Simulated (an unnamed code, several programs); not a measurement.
A 6-atom cell of SrCaI4 (Cmmm) from a materials database, relaxed with PBE in the unnamed code (plane waves, PAW): it is orthorhombic, Cmmm (No. 65); a = 10.787 Å, b = 10.789 Å, c = 4.823 Å in the conventional setting, 46.78 Å³ an atom. Sr is surrounded by 6 I at 3.28–3.33 Å; Ca is surrounded by 6 I at 3.17–3.18 Å; I is surrounded by 1 Ca at 3.18 Å and 2 Sr at 3.28 Å; I is surrounded by 2 Ca at 3.17 Å and 1 Sr at 3.33 Å. The cell was then scaled with its shape and fractional coordinates held, which makes it stiffer than a relaxed compression. (Simulation; spin polarisation is off.)

```csv
V (Å³/atom),E (meV/atom)
43.969,11.40
45.373,2.69
46.776,0.00
49.582,9.15
```

Question: Pass a cubic E = c₀ + c₁u + c₂u² + c₃u³, with u = V − 46.425 Å³, through these points.

Answer: c₀ = 0.16, c₁ = -0.918, c₂ = 1.360, c₃ = -0.0529 (meV and Å³).

Question: Where is the minimum, and what bulk modulus follows?

Answer: dE/du = 0 at u = +0.345, so V₀ = 46.77 Å³. B = V₀ d²E/dV² = 46.77 × (2c₂ + 6c₃u) = 46.77 × 2.611 = 122 meV/Å³, and 1 meV/Å³ is 0.16022 GPa: 20 GPa. A third-order Birch-Murnaghan fit to all five points gives 46.78 Å³ and 19 GPa.

Question: Predict the energy and the pressure at the withheld volume, 48.179 Å³.

Answer: With u = +1.754: E ≈ 2.45 meV and P = −dE/dV ≈ -0.54 GPa. The run gives 2.41 meV and, from its stress, -0.54 GPa.

Time and hardware: 5 of the runs behind this (PBE single point; inputs of 6 atoms) needed 9.2 to 11 s of wall time each (median 11 s), on 2 threads of Arm Neoverse V1. Launch command: `dft run input.yaml --threads 2 --pin off --max-ram 3686MiB --backend cpu --events-out ev --progress --plain --runs-dir out`. The hosts were shared, so the times are rough. The unnamed code was a development build.
